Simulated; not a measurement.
**GeNH₂ (doublet): the correlation ladder at angle N2–Ge1–H3 = 180.0°, cc-pVDZ**

How much of the correlation energy of GeNH₂ (doublet) does each wave-function method recover here?

Computed with an electronic-structure code, Gaussian basis. Level: cc-pVDZ, core rule «outside noble gas», up to 15 orbitals frozen.

The runs, in order: UHF; CCSD(T) on ROHF; CCSD(T) on UHF; BCCD(T) on ROHF; CISD; CCSDT(Q) on ROHF; CCSDT(Q) on UHF; CASSCF and MRCISD+Q, 3 electrons in 3 orbitals; CASSCF and NEVPT2, 3 electrons in 3 orbitals; CASSCF and MRCISD+Q, 11 electrons in 10 orbitals; CASSCF and NEVPT2, 11 electrons in 10 orbitals.

28 further runs of the same task are left out: 1 for a mislabelled method, 12 for a known fault of the program, 12 that didn't finish, 3 set aside as unsound or not needed.

### Step 1. The geometry

The geometry derives from a PBE0/def2-TZVP stationary point (not a proven minimum). One angle is set to the value named; bond lengths are kept. No spin-orbit coupling is included. The filled d shell of Ge may be among the frozen orbitals whatever the setting's name suggests; the logs give the count.

4 atoms, charge 0, spin multiplicity 2.

Atoms are counted from 1 here; the program's logs count them from 0.

Bond lengths: Ge1–N2 1.713 Å, Ge1–H3 1.581 Å, N2–H4 1.013 Å. Angles: N2–Ge1–H3 180.0°, Ge1–N2–H4 127.4°.

In the tables R marks a restricted open-shell determinant and U an unrestricted one; 'pair' is the active space of 3 electrons in 3 orbitals; 'valence' is the active space of 11 electrons in 10 orbitals; energies count from the table's Hartree-Fock row.

### Step 2. UHF

The input, in.yaml:

```yaml
crystal:
  periodic: [false, false, false]
  atoms:
    - {symbol: Ge, position_ang: [0.000000, 0.141008, 0.241002]}
    - {symbol: N, position_ang: [0.000000, -0.675005, -1.264907]}
    - {symbol: H, position_ang: [0.000000, 0.894213, 1.631003]}
    - {symbol: H, position_ang: [0.000000, -1.676210, -1.421865]}
basis:
  gaussian: {orbitals: cc-pVDZ}
magnetization: {spin_polarized: true, initial_magnetization: 1}
hamiltonian: {xc: hf}
output: {orbitals: {seedname: orbitals}}
```

Command:

```
dft run in.yaml --threads 1 --pin off --events-out ev --progress --plain --max-ram 2393MiB
```

Log:

```text
Functional definition: HF
  name "HF"
  cite "Fock, Z. Phys. 61, 126 (1930) doi:10.1007/BF01340294"
  parent pbe
  exchange = exact_x
  correlation = 0
551 factors; integrals over basis functions are off by at most 1.3e-3 eV
mean field evaluation 1: about -57977.0101 eV, gradient 2.9e1 eV
mean field evaluation 2: about -57977.0128 eV, gradient 2.9e1 eV
mean field evaluation 4: about -57981.5013 eV, gradient 2.8e0 eV
mean field evaluation 8: about -57981.8477 eV, gradient 7.3e-1 eV
mean field evaluation 16: about -57982.1696 eV, gradient 1.8e-1 eV
mean field evaluation 32: about -57981.7816 eV, gradient 5.2e-1 eV
mean field evaluation 64: about -57975.4954 eV, gradient 1.6e1 eV
mean field evaluation 96: about -57981.7841 eV, gradient 1.0e0 eV
mean field evaluation 128: about -57982.1127 eV, gradient 4.4e-1 eV
mean field evaluation 160: about -57977.3530 eV, gradient 1.6e1 eV
mean field evaluation 192: about -57980.0614 eV, gradient 6.2e-1 eV
mean field evaluation 224: about -57978.9254 eV, gradient 7.1e0 eV
mean field evaluation 256: about -57980.9997 eV, gradient 6.9e-2 eV
mean field evaluation 288: about -57976.6025 eV, gradient 9.8e0 eV
mean field evaluation 320: about -57981.4984 eV, gradient 2.8e0 eV
mean field -57982.17129587 eV, -2130.8054933959 hartree, gradient 2.3e-5 eV, S^2 1.333537; 3 other end points of the search recorded, 0 dependent functions left out
reference -57982.17129587 eV, -2130.8054933959 hartree; 21, 20 occupied and 30, 31 virtual orbitals, 551 factors
Total energy: -57982.17129587 eV, -2130.8054933959 hartree
```

Wall time 3.3 s (1 thread of Arm Neoverse V2, shared host).

From the report: ⟨S²⟩ of the determinant 1.334 (pure doublet: 0.75). The determinant is far from a pure spin state, so its energy mixes those of several spin states (harmless only where they are near-degenerate, as at dissociation).

### Step 3. CCSD(T) on ROHF

in.yaml: that of step 2 with these lines changed.

```diff
@@ -9,4 +9,3 @@
   gaussian: {orbitals: cc-pVDZ}
-magnetization: {spin_polarized: true, initial_magnetization: 1}
-hamiltonian: {xc: hf}
-output: {orbitals: {seedname: orbitals}}
+magnetization: {spin_polarized: false, initial_magnetization: 1}
+correlation: {method: ccsd_t, electrons: outside_noble_gas}
```

Same command.

Log, shortened:

```text
Functional definition: HF
  name "HF"
  cite "Fock, Z. Phys. 61, 126 (1930) doi:10.1007/BF01340294"
  parent pbe
[...]
551 factors; integrals over basis functions are off by at most 1.3e-3 eV
[...]
mean field -57981.84533677 eV, -2130.7935146200 hartree, gradient 3.8e-6 eV, S^2 0.750000; 12 other end points of the search recorded, 0 dependent functions left out
[...]
determinant -57981.84533677 eV, -2130.7935146200 hartree, with singles and doubles -57989.59323860 eV, -2131.0782447604 hartree
determinant -57980.84408943 eV, -2130.7567194588 hartree, with singles and doubles -57988.51109597 eV, -2131.0384767524 hartree
determinant -57980.80544490 eV, -2130.7552992987 hartree, with singles and doubles -57988.68487060 eV, -2131.0448628522 hartree
determinant -57978.56090732 eV, -2130.6728140640 hartree, with singles and doubles -57985.54516057 eV, -2130.9294806368 hartree
unrestricted determinant -57982.17129587 eV, -2130.8054933959 hartree, S^2 1.3335
15 core orbitals not correlated: weight in the atoms' cores, before any rotation towards them, 0.998 or more for the frozen orbitals, at most 0.003 for the correlated occupied ones
reference -57981.84533677 eV, -2130.7935146200 hartree; 6, 5 occupied and 30, 31 virtual orbitals, 551 factors
second order -7.30985472 eV of doubles, -0.03048990 eV of singles
cycle   1  -7.74770334 eV  change    2.0e-4 eV  update   4.7e-3
[...]
cycle  12  -7.75292375 eV  change    1.0e-5 eV  update   5.7e-6
perturbative correction -0.39575035 eV, -0.0145435573 hartree
Total energy: -57989.99401088 eV, -2131.0929728700 hartree
```

It took 12 s on 1 thread of Arm Neoverse V2, shared host.

From the report: correlation -8.1487 eV; T1 0.041; largest double amplitude 0.12.

### Step 4. CCSD(T) on UHF

in.yaml: that of step 3 with these lines changed.

```diff
@@ -9,3 +9,3 @@
   gaussian: {orbitals: cc-pVDZ}
-magnetization: {spin_polarized: false, initial_magnetization: 1}
+magnetization: {spin_polarized: true, initial_magnetization: 1}
 correlation: {method: ccsd_t, electrons: outside_noble_gas}
```

Launched as before.

Log, shortened:

```text
Functional definition: HF
  name "HF"
  cite "Fock, Z. Phys. 61, 126 (1930) doi:10.1007/BF01340294"
  parent pbe
[...]
551 factors; integrals over basis functions are off by at most 1.3e-3 eV
[...]
mean field -57982.17129587 eV, -2130.8054933959 hartree, gradient 2.8e-6 eV, S^2 1.333535; 28 other end points of the search recorded, 0 dependent functions left out
determinant -57982.17129587 eV, -2130.8054933959 hartree, with singles and doubles -57989.56706406 eV, -2131.0772828637 hartree
determinant -57981.37917724 eV, -2130.7763835731 hartree, with singles and doubles -57988.62369911 eV, -2131.0426148415 hartree
determinant -57981.04636914 eV, -2130.7641531011 hartree, with singles and doubles -57988.49457050 eV, -2131.0378694524 hartree
determinant -57981.00961482 eV, -2130.7628024047 hartree, with singles and doubles -57988.67284837 eV, -2131.0444210433 hartree
[...]
determinant -57978.92071995 eV, -2130.6860369341 hartree, with singles and doubles -57985.29312440 eV, -2130.9202184782 hartree
determinant -57978.78413382 eV, -2130.6810174864 hartree, with singles and doubles -57985.15410198 eV, -2130.9151094988 hartree
determinant -57978.72398010 eV, -2130.6788068780 hartree, with singles and doubles -57985.16127019 eV, -2130.9153729257 hartree
15 core orbitals not correlated: weight in the atoms' cores, before any rotation towards them, 0.994 or more for the frozen orbitals, at most 0.004 for the correlated occupied ones
reference -57982.17129587 eV, -2130.8054933959 hartree; 6, 5 occupied and 30, 31 virtual orbitals, 551 factors
second order -6.23775149 eV of doubles, -0.00000000 eV of singles
cycle   1  -7.39991680 eV  change   -4.1e-3 eV  update   5.8e-3
[...]
cycle  14  -7.42279406 eV  change    1.7e-6 eV  update   2.9e-6
perturbative correction -0.33073391 eV, -0.0121542471 hartree
Total energy: -57989.92482385 eV, -2131.0904302935 hartree
```

It took 28 s on 1 thread of Arm Neoverse V2, shared host.

From the report: ⟨S²⟩ of the determinant 1.334 (pure doublet: 0.75); correlation -7.7535 eV; T1 0.085; largest double amplitude 0.14. The determinant is far from a pure spin state, so its energy mixes those of several spin states (harmless only where they are near-degenerate, as at dissociation).

### Step 5. BCCD(T) on ROHF

in.yaml: that of step 4 with these lines changed.

```diff
@@ -9,3 +9,3 @@
   gaussian: {orbitals: cc-pVDZ}
-magnetization: {spin_polarized: true, initial_magnetization: 1}
-correlation: {method: ccsd_t, electrons: outside_noble_gas}
+magnetization: {spin_polarized: false, initial_magnetization: 1}
+correlation: {method: bccd_t, electrons: outside_noble_gas}
```

The command is unchanged.

Log, shortened:

```text
Functional definition: HF
  name "HF"
  cite "Fock, Z. Phys. 61, 126 (1930) doi:10.1007/BF01340294"
  parent pbe
[...]
551 factors; integrals over basis functions are off by at most 1.3e-3 eV
[...]
mean field -57981.84533677 eV, -2130.7935146200 hartree, gradient 3.8e-6 eV, S^2 0.750000; 12 other end points of the search recorded, 0 dependent functions left out
[...]
determinant -57981.84533677 eV, -2130.7935146200 hartree, with singles and doubles -57989.59323860 eV, -2131.0782447604 hartree
determinant -57980.84408943 eV, -2130.7567194588 hartree, with singles and doubles -57988.51109597 eV, -2131.0384767524 hartree
determinant -57980.80544490 eV, -2130.7552992987 hartree, with singles and doubles -57988.68487060 eV, -2131.0448628522 hartree
determinant -57978.56090732 eV, -2130.6728140640 hartree, with singles and doubles -57985.54516057 eV, -2130.9294806368 hartree
unrestricted determinant -57982.17129587 eV, -2130.8054933959 hartree, S^2 1.3335
15 core orbitals not correlated: weight in the atoms' cores, before any rotation towards them, 0.998 or more for the frozen orbitals, at most 0.003 for the correlated occupied ones
reference -57981.84533677 eV, -2130.7935146200 hartree; 6, 5 occupied and 30, 31 virtual orbitals, 551 factors
second order -7.30985472 eV of doubles, -0.03048990 eV of singles
cycle   1  -7.66820680 eV  change    8.0e-2 eV  update   3.6e-2
[...]
cycle  16  -7.70492658 eV  change   -9.9e-7 eV  update   6.3e-6
perturbative correction -0.43969444 eV, -0.0161584727 hartree
Total energy: -57989.98995779 eV, -2131.0928239217 hartree
```

Run time: 12 s. Hardware: 1 thread of Arm Neoverse V2, shared host.

From the report: correlation -8.1446 eV; largest double amplitude 0.12.

### Step 6. CISD

in.yaml: that of step 5 with these lines changed.

```diff
@@ -10,2 +10,2 @@
 magnetization: {spin_polarized: false, initial_magnetization: 1}
-correlation: {method: bccd_t, electrons: outside_noble_gas}
+correlation: {active_space: {ras: {orbitals: [5, 1, 30], electrons: 11, max_holes: 2, max_particles: 2}, fixed_orbitals: true}}
```

Same command.

Log:

```text
Functional definition: HF
  name "HF"
  cite "Fock, Z. Phys. 61, 126 (1930) doi:10.1007/BF01340294"
  parent pbe
  exchange = exact_x
  correlation = 0
551 factors; integrals over basis functions are off by at most 1.3e-3 eV
mean field evaluation 1: about -57977.0668 eV, gradient 3.9e1 eV
mean field evaluation 2: about -57977.0695 eV, gradient 3.9e1 eV
mean field evaluation 4: about -57981.5334 eV, gradient 3.2e0 eV
mean field evaluation 8: about -57981.8451 eV, gradient 1.6e-1 eV
mean field evaluation 16: about -57981.3613 eV, gradient 2.4e0 eV
mean field evaluation 32: about -57978.3303 eV, gradient 6.4e0 eV
mean field evaluation 64: about -57981.7433 eV, gradient 1.0e0 eV
mean field evaluation 96: about -57977.0656 eV, gradient 3.9e1 eV
mean field -57981.84533677 eV, -2130.7935146200 hartree, gradient 3.8e-6 eV, S^2 0.750000; 11 other end points of the search recorded, 0 dependent functions left out
reference -57981.84533677 eV, -2130.7935146200 hartree; 21, 20 occupied and 30, 31 virtual orbitals, 551 factors
state -57988.89699317 eV, -2131.0526582127 hartree
Total energy: -57988.89699317 eV, -2131.0526582127 hartree
```

Wall time 3.5 s (1 thread of Arm Neoverse V2, shared host).

From the report: 31,235 determinants.

### Step 7. CCSDT(Q) on ROHF

in.yaml: that of step 6 with these lines changed.

```diff
@@ -10,2 +10,2 @@
 magnetization: {spin_polarized: false, initial_magnetization: 1}
-correlation: {active_space: {ras: {orbitals: [5, 1, 30], electrons: 11, max_holes: 2, max_particles: 2}, fixed_orbitals: true}}
+correlation: {method: ccsdt_q, electrons: outside_noble_gas}
```

Same command.

Log, shortened:

```text
Functional definition: HF
  name "HF"
  cite "Fock, Z. Phys. 61, 126 (1930) doi:10.1007/BF01340294"
  parent pbe
[...]
977 factors; integrals over basis functions are off by at most 2.2e-7 eV
[...]
mean field -57981.84552405 eV, -2130.7935215023 hartree, gradient 2.1e-6 eV, S^2 0.750000; 12 other end points of the search recorded, 0 dependent functions left out
[...]
determinant -57981.84552405 eV, -2130.7935215023 hartree, with singles and doubles -57989.59342450 eV, -2131.0782515921 hartree
determinant -57980.84428644 eV, -2130.7567266989 hartree, with singles and doubles -57988.51128918 eV, -2131.0384838526 hartree
determinant -57980.80564525 eV, -2130.7553066613 hartree, with singles and doubles -57988.68506606 eV, -2131.0448700353 hartree
determinant -57978.56109319 eV, -2130.6728208945 hartree, with singles and doubles -57985.54535095 eV, -2130.9294876332 hartree
unrestricted determinant -57982.17148378 eV, -2130.8055003014 hartree, S^2 1.3335
15 core orbitals not correlated: weight in the atoms' cores, before any rotation towards them, 0.998 or more for the frozen orbitals, at most 0.003 for the correlated occupied ones
reference -57981.84552405 eV, -2130.7935215023 hartree; 6, 5 occupied and 30, 31 virtual orbitals, 977 factors
second order -7.30987346 eV of doubles, -0.03048996 eV of singles
cycle   1  -7.22589489 eV  change    1.2e-1 eV  update   1.5e-1
[...]
cycle  26  -8.17579421 eV  change   -4.5e-7 eV  update   8.3e-7
perturbative correction -0.04205136 eV, -0.0015453590 hartree
Total energy: -57990.06336962 eV, -2131.0955217569 hartree
```

It took 35 s on 1 thread of Arm Neoverse V2, shared host; peak memory 0.43 GiB.

From the report: correlation -8.2178 eV; T1 0.044; largest double amplitude 0.14.

### Step 8. CCSDT(Q) on UHF

in.yaml: that of step 7 with these lines changed.

```diff
@@ -9,3 +9,3 @@
   gaussian: {orbitals: cc-pVDZ}
-magnetization: {spin_polarized: false, initial_magnetization: 1}
+magnetization: {spin_polarized: true, initial_magnetization: 1}
 correlation: {method: ccsdt_q, electrons: outside_noble_gas}
```

Same command.

Log, shortened:

```text
Functional definition: HF
  name "HF"
  cite "Fock, Z. Phys. 61, 126 (1930) doi:10.1007/BF01340294"
  parent pbe
[...]
977 factors; integrals over basis functions are off by at most 2.2e-7 eV
[...]
mean field -57982.17148378 eV, -2130.8055003014 hartree, gradient 3.0e-6 eV, S^2 1.333538; 28 other end points of the search recorded, 0 dependent functions left out
determinant -57982.17148378 eV, -2130.8055003014 hartree, with singles and doubles -57989.56724965 eV, -2131.0772896843 hartree
determinant -57981.37937642 eV, -2130.7763908929 hartree, with singles and doubles -57988.62390029 eV, -2131.0426222345 hartree
determinant -57981.04656478 eV, -2130.7641602908 hartree, with singles and doubles -57988.49476440 eV, -2131.0378765781 hartree
determinant -57981.00981456 eV, -2130.7628097449 hartree, with singles and doubles -57988.67304238 eV, -2131.0444281733 hartree
[...]
determinant -57978.92092720 eV, -2130.6860445504 hartree, with singles and doubles -57985.29331983 eV, -2130.9202256603 hartree
determinant -57978.78434550 eV, -2130.6810252656 hartree, with singles and doubles -57985.15431134 eV, -2130.9151171923 hartree
determinant -57978.72419371 eV, -2130.6788147279 hartree, with singles and doubles -57985.16020743 eV, -2130.9153338699 hartree
15 core orbitals not correlated: weight in the atoms' cores, before any rotation towards them, 0.994 or more for the frozen orbitals, at most 0.004 for the correlated occupied ones
reference -57982.17148378 eV, -2130.8055003014 hartree; 6, 5 occupied and 30, 31 virtual orbitals, 977 factors
second order -6.23776544 eV of doubles, -0.00000000 eV of singles
cycle   1  -6.56985490 eV  change   -3.3e-1 eV  update   1.3e-1
[...]
cycle  30  -7.84869065 eV  change   -3.2e-7 eV  update   5.5e-7
perturbative correction -0.06212094 eV, -0.0022829024 hartree
Total energy: -57990.08229537 eV, -2131.0962172653 hartree
```

Wall time 59 s (1 thread of Arm Neoverse V2, shared host); peak memory 0.35 GiB.

From the report: ⟨S²⟩ of the determinant 1.334 (pure doublet: 0.75); correlation -7.9108 eV; T1 0.096; largest double amplitude 0.17. The determinant is far from a pure spin state, so its energy mixes those of several spin states (harmless only where they are near-degenerate, as at dissociation).

### Step 9. CASSCF and MRCISD+Q, 3 electrons in 3 orbitals

in.yaml: that of step 8 with these lines changed.

```diff
@@ -9,3 +9,3 @@
   gaussian: {orbitals: cc-pVDZ}
-magnetization: {spin_polarized: true, initial_magnetization: 1}
-correlation: {method: ccsdt_q, electrons: outside_noble_gas}
+magnetization: {spin_polarized: false, initial_magnetization: 1}
+correlation: {method: fic_mrcisd_q, electrons: outside_noble_gas, active_space: {window: {electrons: 3, orbitals: 3}}}
```

Launched as before.

Log, shortened:

```text
Functional definition: HF
  name "HF"
  cite "Fock, Z. Phys. 61, 126 (1930) doi:10.1007/BF01340294"
  parent pbe
[...]
551 factors; integrals over basis functions are off by at most 1.3e-3 eV
[...]
mean field -57981.84533677 eV, -2130.7935146200 hartree, gradient 3.8e-6 eV, S^2 0.750000; 11 other end points of the search recorded, 0 dependent functions left out
reference -57981.84533677 eV, -2130.7935146200 hartree; 21, 20 occupied and 30, 31 virtual orbitals, 551 factors
state -57982.66842912 eV, -2130.8237627060 hartree
contracted CI cycle   1: correlation 0.00000000 eV, 0.0000000000 hartree, residual 2.26e1 eV
contracted CI cycle   2: correlation -6.05142311 eV, -0.2223856974 hartree, residual 4.59e0 eV
contracted CI cycle   3: correlation -6.38613188 eV, -0.2346860178 hartree, residual 1.33e0 eV
contracted CI cycle   4: correlation -6.41943452 eV, -0.2359098674 hartree, residual 4.21e-1 eV
contracted CI cycle   5: correlation -6.42337510 eV, -0.2360546812 hartree, residual 1.61e-1 eV
contracted CI cycle   6: correlation -6.42392372 eV, -0.2360748424 hartree, residual 6.20e-2 eV
contracted CI cycle   7: correlation -6.42400007 eV, -0.2360776483 hartree, residual 2.20e-2 eV
contracted CI cycle   8: correlation -6.42400990 eV, -0.2360780094 hartree, residual 8.00e-3 eV
contracted CI cycle   9: correlation -6.42401134 eV, -0.2360780624 hartree, residual 3.43e-3 eV
contracted CI cycle  10: correlation -6.42401160 eV, -0.2360780719 hartree, residual 1.59e-3 eV
state -57982.66842912 eV, -2130.8237627060 hartree; corrected -57989.82845198 eV, -2131.0868886929 hartree
Total energy: -57989.82845198 eV, -2131.0868886929 hartree
```

Run time: 5.5 s. Hardware: 1 thread of Arm Neoverse V2, shared host.

From the report: 9 determinants; active occupations 1.88, 1.00, 0.12.

### Step 10. CASSCF and NEVPT2, 3 electrons in 3 orbitals

in.yaml: that of step 9 with these lines changed.

```diff
@@ -10,2 +10,2 @@
 magnetization: {spin_polarized: false, initial_magnetization: 1}
-correlation: {method: fic_mrcisd_q, electrons: outside_noble_gas, active_space: {window: {electrons: 3, orbitals: 3}}}
+correlation: {method: sc_nevpt2, electrons: outside_noble_gas, active_space: {window: {electrons: 3, orbitals: 3}}}
```

The command is unchanged.

Log, shortened:

```text
Functional definition: HF
  name "HF"
  cite "Fock, Z. Phys. 61, 126 (1930) doi:10.1007/BF01340294"
  parent pbe
[...]
551 factors; integrals over basis functions are off by at most 1.3e-3 eV
[...]
mean field -57981.84533677 eV, -2130.7935146200 hartree, gradient 3.8e-6 eV, S^2 0.750000; 11 other end points of the search recorded, 0 dependent functions left out
reference -57981.84533677 eV, -2130.7935146200 hartree; 21, 20 occupied and 30, 31 virtual orbitals, 551 factors
state -57982.66842912 eV, -2130.8237627060 hartree
state -57982.66842912 eV, -2130.8237627060 hartree; corrected -57989.08736036 eV, -2131.0596540781 hartree
Total energy: -57989.08736036 eV, -2131.0596540781 hartree
```

Wall time 5.5 s (1 thread of Arm Neoverse V2, shared host).

From the report: 9 determinants; active occupations 1.88, 1.00, 0.12.

(Continued in part 2 of 2.)
